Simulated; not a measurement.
**FGaH₇NSi₂: reading failed and doubtful runs**

Aim: try 4 inputs for FGaH₇NSi₂ as typed, read how each ends, and find what has to change.

Computed with an electronic-structure code, Gaussian basis. Level: the settings change from run to run.

### 1 The molecule

The structure was relaxed beforehand with PBE0-D4 in a triple-zeta def2 set.

12 atoms, charge 0, spin multiplicity 1.

Atoms are counted from 1 here; the program's logs count them from 0.

Bond lengths: F1–Ga2 1.758 Å, Ga2–N3 1.830 Å, Ga2–H6 1.541 Å, N3–Si4 1.733 Å, N3–Si5 1.743 Å, Si4–H7 1.489 Å, Si4–H8 1.487 Å, Si4–H9 1.487 Å, Si5–H10 1.485 Å, Si5–H11 1.490 Å, Si5–H12 1.485 Å. Angles: F1–Ga2–N3 109.6°, F1–Ga2–H6 120.0°, N3–Ga2–H6 130.4°, Ga2–N3–Si4 120.6°, Ga2–N3–Si5 119.6°, Si4–N3–Si5 119.8°, N3–Si4–H7 107.8°, N3–Si4–H8 111.6°, N3–Si4–H9 111.6°, H7–Si4–H8 108.9°, H7–Si4–H9 108.8°, H8–Si4–H9 108.0°, N3–Si5–H10 111.6°, N3–Si5–H11 106.8°, N3–Si5–H12 111.6°, H10–Si5–H11 108.9°, H10–Si5–H12 109.0°, H11–Si5–H12 108.9°.

Coordinates:

```mol
FGaH7NSi2
  3D, bonds by distance, orders not assigned

 12 11  0  0  0  0  0  0  0  0999 V2000
   -1.6500   -0.6134    2.4428 F   0  0
   -1.6912    0.2867    0.9331 Ga  0  0
   -0.1192    0.0409    0.0299 N   0  0
    0.1467    0.8040   -1.5028 Si  0  0
    1.1213   -0.9708    0.7204 Si  0  0
   -2.9369    1.1141    0.5633 H   0  0
   -1.0714    1.5935   -1.8363 H   0  0
    0.3817   -0.1958   -2.5787 H   0  0
    1.3173    1.7208   -1.4625 H   0  0
    1.5938   -0.4426    2.0249 H   0  0
    2.2598   -0.9719   -0.2404 H   0  0
    0.6480   -2.3655    0.9063 H   0  0
  1  2  8  0
  2  3  8  0
  3  4  8  0
  3  5  8  0
  2  6  8  0
  4  7  8  0
  4  8  8  0
  4  9  8  0
  5 10  8  0
  5 11  8  0
  5 12  8  0
M  END
```

### 2 Try 1

Input file in.yaml:

```yaml
crystal:
  periodic: [false, false, false]
  atoms:
    - {symbol: F, position_ang: [-1.649992, -0.613386, 2.442778]}
    - {symbol: Ga, position_ang: [-1.691161, 0.286657, 0.933133]}
    - {symbol: N, position_ang: [-0.119219, 0.040899, 0.029878]}
    - {symbol: Si, position_ang: [0.146701, 0.804016, -1.502833]}
    - {symbol: Si, position_ang: [1.121331, -0.970771, 0.720398]}
    - {symbol: H, position_ang: [-2.936872, 1.114136, 0.563291]}
    - {symbol: H, position_ang: [-1.071430, 1.593457, -1.836312]}
    - {symbol: H, position_ang: [0.381677, -0.195753, -2.578720]}
    - {symbol: H, position_ang: [1.317297, 1.720755, -1.462459]}
    - {symbol: H, position_ang: [1.593843, -0.442639, 2.024867]}
    - {symbol: H, position_ang: [2.259810, -0.971869, -0.240359]}
    - {symbol: H, position_ang: [0.648014, -2.365481, 0.906329]}
basis:
  gaussian: {orbitals: aug-cc-pVTZ}
total_charge: 1
magnetization: {spin_polarized: true, initial_magnetization: 1}
hamiltonian: {xc: {name: r2SCAN50}}
accuracy: high
```

Command:

```sh
> dft run in.yaml --threads 4 --pin off --events-out ev --progress --plain --max-ram 10444MiB
```

Output:

```text
Functional definition: r2SCAN50
  name "r2SCAN50"
  cite "Bursch, Neugebauer, Ehlert & Grimme, J. Chem. Phys. 156, 134105 (2022) doi:10.1063/5.0086040"
  cite "Furness, Kaplan, Ning, Perdew & Sun, J. Phys. Chem. Lett. 11, 8208 (2020) doi:10.1021/acs.jpclett.0c02405"
  cite "Furness, Kaplan, Ning, Perdew & Sun, J. Phys. Chem. Lett. 11, 9248 (2020) doi:10.1021/acs.jpclett.0c03077"
  parent r2scan
  parameter a = 0.5
  parameter k0 = 0.174
  parameter k1 = 0.065
  parameter a1 = 4.9479
  exchange = (1 - a)*r2scan_x(k0 = k0, k1 = k1, a1 = a1) + a*exact_x
  correlation = r2scan_c
6362 factors; integrals over basis functions are off by at most 4.6e-9 eV
Error: with its mean field the run needs 10.29 GiB of memory, and 10.19 GiB are given
refused for memory
```

Wall time 30 s (4 threads of AMD EPYC 7B13, shared host); peak memory 4.4 GiB.

**Diagnosis.** The line that matters: «with its mean field the run needs 10.29 GiB of memory, and 10.19 GiB are given» The job doesn't fit into the memory allowed. It asks for 10.29 GiB, and 10.19 GiB are there. The cure: raise the memory limit. The input also asks for charge 1 and multiplicity 2, not those of the species named; set them back first.

### 3 Try 2

Input file in.yaml:

```yaml
crystal:
  periodic: [false, false, false]
  atoms:
    - {symbol: F, position_ang: [-1.649992, -0.613386, 2.442778]}
    - {symbol: Ga, position_ang: [-1.691161, 0.286657, 0.933133]}
    - {symbol: N, position_ang: [-0.119219, 0.040899, 0.029878]}
    - {symbol: Si, position_ang: [0.146701, 0.804016, -1.502833]}
    - {symbol: Si, position_ang: [1.121331, -0.970771, 0.720398]}
    - {symbol: H, position_ang: [-2.936872, 1.114136, 0.563291]}
    - {symbol: H, position_ang: [-1.071430, 1.593457, -1.836312]}
    - {symbol: H, position_ang: [0.381677, -0.195753, -2.578720]}
    - {symbol: H, position_ang: [1.317297, 1.720755, -1.462459]}
    - {symbol: H, position_ang: [1.593843, -0.442639, 2.024867]}
    - {symbol: H, position_ang: [2.259810, -0.971869, -0.240359]}
    - {symbol: H, position_ang: [0.648014, -2.365481, 0.906329]}
basis:
  gaussian: {orbitals: def2-TZVPD, fitting: {mean_field: def2-universal-jkfit}}
magnetization: {spin_polarized: true, initial_magnetization: 8}
hamiltonian: {xc: {name: wB97}}
accuracy: high
```

Same command.

Output:

```text
Functional definition: wB97
  name "wB97"
  cite "Chai & Head-Gordon, J. Chem. Phys. 128, 084106 (2008) doi:10.1063/1.2834918"
  cite "Becke, J. Chem. Phys. 107, 8554 (1997) doi:10.1063/1.475007"
  parameter omega = 0.4/bohr
  parameter cx1 = 1.13116
  parameter cx2 = -2.74915
  parameter cx3 = 12.0900
  parameter cx4 = -5.71642
  parameter css1 = -2.55352
  parameter css2 = 11.8926
  parameter css3 = -26.9452
  parameter css4 = 17.0927
  parameter cos1 = 3.99051
  parameter cos2 = -17.0066
  parameter cos3 = 1.07292
  parameter cos4 = 8.88211
  # The coefficients of nought are those of the uniform gas.
  exchange = spin_sum(e_x_unif_sr(omega)*poly(b97_u_x, 1, cx1, cx2, cx3, cx4)) + exact_x_lr(omega)
  correlation = spin_sum(e_c_pw_same_spin*poly(b97_u_same, 1, css1, css2, css3, css4))
      + integral(e_c_pw_opposite_spin*poly(b97_u_opposite, 1, cos1, cos2, cos3, cos4))
802 factors; integrals over basis functions are off by at most 1.6e0 eV
802 factors; integrals over basis functions are off by at most 6.3e-4 eV
mean field evaluation 1: about -72421.0264 eV, gradient 4.3e1 eV
mean field evaluation 2: about -72353.9060 eV, gradient 1.2e2 eV
mean field evaluation 4: about -72429.6592 eV, gradient 8.3e0 eV
mean field evaluation 8: about -72431.7142 eV, gradient 1.3e0 eV
mean field evaluation 16: about -72431.9618 eV, gradient 2.0e-1 eV
mean field evaluation 32: about -72432.3679 eV, gradient 2.1e-2 eV
Error: SIGTERM received: run cancelled behind 41 evaluations of the mean field
```

Wall time 98 s (4 threads of AMD EPYC 7B13, shared host).

**Diagnosis.** Time ran out. The spin is set far too high for this molecule. It asks for 8 unpaired electrons; the ground state has 0. Fix: set initial_magnetization back to that of the ground state.

### 4 Try 3

Input file in.yaml:

```yaml
crystal:
  periodic: [false, false, false]
  atoms:
    - {symbol: F, position_ang: [-0.989995, -0.368032, 1.465667]}
    - {symbol: Ga, position_ang: [-1.014696, 0.200660, 0.559880]}
    - {symbol: N, position_ang: [-0.083453, 0.024539, 0.017927]}
    - {symbol: Si, position_ang: [0.088021, 0.562811, -0.901700]}
    - {symbol: Si, position_ang: [0.672799, -0.582463, 0.432239]}
    - {symbol: H, position_ang: [-2.055810, 0.779895, 0.337975]}
    - {symbol: H, position_ang: [-0.642858, 0.956074, -1.101787]}
    - {symbol: H, position_ang: [0.267174, -0.137027, -1.805104]}
    - {symbol: H, position_ang: [0.922108, 1.204529, -0.877475]}
    - {symbol: H, position_ang: [0.956306, -0.309847, 1.214920]}
    - {symbol: H, position_ang: [1.581867, -0.583122, -0.168252]}
    - {symbol: H, position_ang: [0.453610, -1.419288, 0.543797]}
basis:
  gaussian: {orbitals: def2-TZVPD, final_grid: {core_spheres: 8, valence_spheres: 7, degree: 23}}
magnetization: {spin_polarized: true, initial_magnetization: 2}
hamiltonian: {xc: {name: wB97X-V}, pseudopotentials: {relativity: scalar}}
output: {forces: true}
```

The command is unchanged.

Output, shortened:

```text
Functional definition: wB97X-V
  name "wB97X-V"
  cite "Mardirossian & Head-Gordon, Phys. Chem. Chem. Phys. 16, 9904 (2014) doi:10.1039/C3CP54374A"
  cite "Becke, J. Chem. Phys. 107, 8554 (1997) doi:10.1063/1.475007"
  cite "Vydrov & Van Voorhis, J. Chem. Phys. 133, 244103 (2010) doi:10.1063/1.3521275"
[...]
      + integral(e_c_pw_opposite_spin*poly(b97_u_opposite, cos0, cos1)) + vv10(b, c)
1711 factors; their error is unknown
561 factors; integrals over basis functions are off by at most 2.9e-6 eV
[...]
mean field -72741.72429887 eV, -2673.2090618718 hartree, gradient 4.1e-5 eV, S^2 2.003195; 4 other end points of the search recorded, 0 dependent functions left out
[...]
reference -72741.72429758 eV, -2673.2090618243 hartree; 42, 40 occupied and 238, 240 virtual orbitals, 1711 factors
Total energy: -72741.72429758 eV, -2673.2090618243 hartree
Relativity: scalar
[...]
Atom 2 at    -0.083453     0.024539     0.017927 Å, force    12.575492    -5.018880   -23.502357 eV/Å
Atom 3 at     0.088021     0.562811    -0.901700 Å, force    45.632898    22.417983   -70.954405 eV/Å
Atom 4 at     0.672799    -0.582463     0.432239 Å, force    74.810676   -38.968877     4.888198 eV/Å
Atom 5 at    -2.055810     0.779895     0.337975 Å, force   -11.044062     5.314362    -1.320696 eV/Å
Atom 6 at    -0.642858     0.956074    -1.101787 Å, force   -47.968874    27.784389   -15.504118 eV/Å
Atom 7 at     0.267174    -0.137027    -1.805104 Å, force     1.887745    -7.999433   -10.737723 eV/Å
Atom 8 at     0.922108     1.204529    -0.877475 Å, force    17.511604    14.400998     0.186936 eV/Å
Atom 9 at     0.956306    -0.309847     1.214920 Å, force    17.375287    15.957945    46.243187 eV/Å
Atom 10 at     1.581867    -0.583122    -0.168252 Å, force    16.145731    -0.624524   -10.218416 eV/Å
Atom 11 at     0.453610    -1.419288     0.543797 Å, force   -12.721587   -50.743942     6.530610 eV/Å
Dipole moment:    -0.024593    -0.347089     0.200465 e Å
```

Wall time 39 s (4 threads of AMD EPYC 7B13, shared host); peak memory 2.5 GiB.

Diagnosis: The run converged, but a converged run isn't a right one. The geometry is squeezed well below its size. The shortest distance is 0.85 Å (Si4–H7), against 1.48 Å in the relaxed molecule. It also asks for charge 0 and multiplicity 3, another species or state than the molecule above. Its energy is no property of the relaxed molecule. Cure: use the relaxed coordinates, and set charge and spin to those of the species named.

### 5 Try 4

Input file in.yaml:

```yaml
crystal:
  periodic: [false, false, false]
  atoms:
    - {symbol: F, position_ang: [-1.622988, -0.598196, 2.436085]}
    - {symbol: Ga, position_ang: [-1.729944, 0.258574, 0.939879]}
    - {symbol: N, position_ang: [-0.061842, 0.038201, 0.047834]}
    - {symbol: Si, position_ang: [0.171251, 0.846083, -1.487678]}
    - {symbol: Si, position_ang: [1.055159, -0.950901, 0.709746]}
    - {symbol: H, position_ang: [-2.993990, 1.182037, 0.608307]}
    - {symbol: H, position_ang: [-1.086824, 1.597570, -1.892071]}
    - {symbol: H, position_ang: [0.378537, -0.228189, -2.591824]}
    - {symbol: H, position_ang: [1.332746, 1.746027, -1.413926]}
    - {symbol: H, position_ang: [1.541947, -0.475377, 2.003152]}
    - {symbol: H, position_ang: [2.279153, -0.944828, -0.245962]}
    - {symbol: Xx, position_ang: [0.668396, -2.339433, 0.928941]}
basis:
  gaussian: {orbitals: def2-TZVP}
total_charge: 1
magnetization: {spin_polarized: true, initial_magnetization: 1}
hamiltonian: {xc: {name: B97M-V}}
output: {forces: true}
```

Launched as before.

Output:

```text
Error: YAML parse error: error: line 15 column 16: `Xx` is not an element symbol (H … Og, case-exact)
  --> <input>:15:16
   |
13 |     - {symbol: H, position_ang: [1.541947, -0.475377, 2.003152]}
14 |     - {symbol: H, position_ang: [2.279153, -0.944828, -0.245962]}
15 |     - {symbol: Xx, position_ang: [0.668396, -2.339433, 0.928941]}
   |                ^ `Xx` is not an element symbol (H … Og, case-exact)
16 | basis:
17 |   gaussian: {orbitals: def2-TZVP}
   |
```

Run time: 0.05 s. Hardware: 4 threads of AMD EPYC 7B13, shared host.

Diagnosis: The program refused the input. An element symbol is wrong. It also asks for charge 1 and multiplicity 2, another species or state than the molecule above. Its coordinates are also moved off the relaxed structure. Fix: correct the symbol, and set charge and spin to those of the species named.

### 6 Summary

```tsv
try	level	ended	cause	time
1	r2SCAN50/aug-cc-pVTZ	refused	the job doesn't fit into the memory allowed	30 s
2	wB97/def2-TZVPD	timeout	the spin is set far too high for this molecule	98 s
3	wB97X-V/def2-TZVPD	converged	the geometry is squeezed well below its size	39 s
4	B97M-V/def2-TZVP	refused	an element symbol is wrong	0.05 s
```

**Reading.** 2 refused, 1 timeout, 1 converged. The dangerous case is the input that converges on a wrong geometry, charge, spin, basis or grid: often only a look at the input shows it.
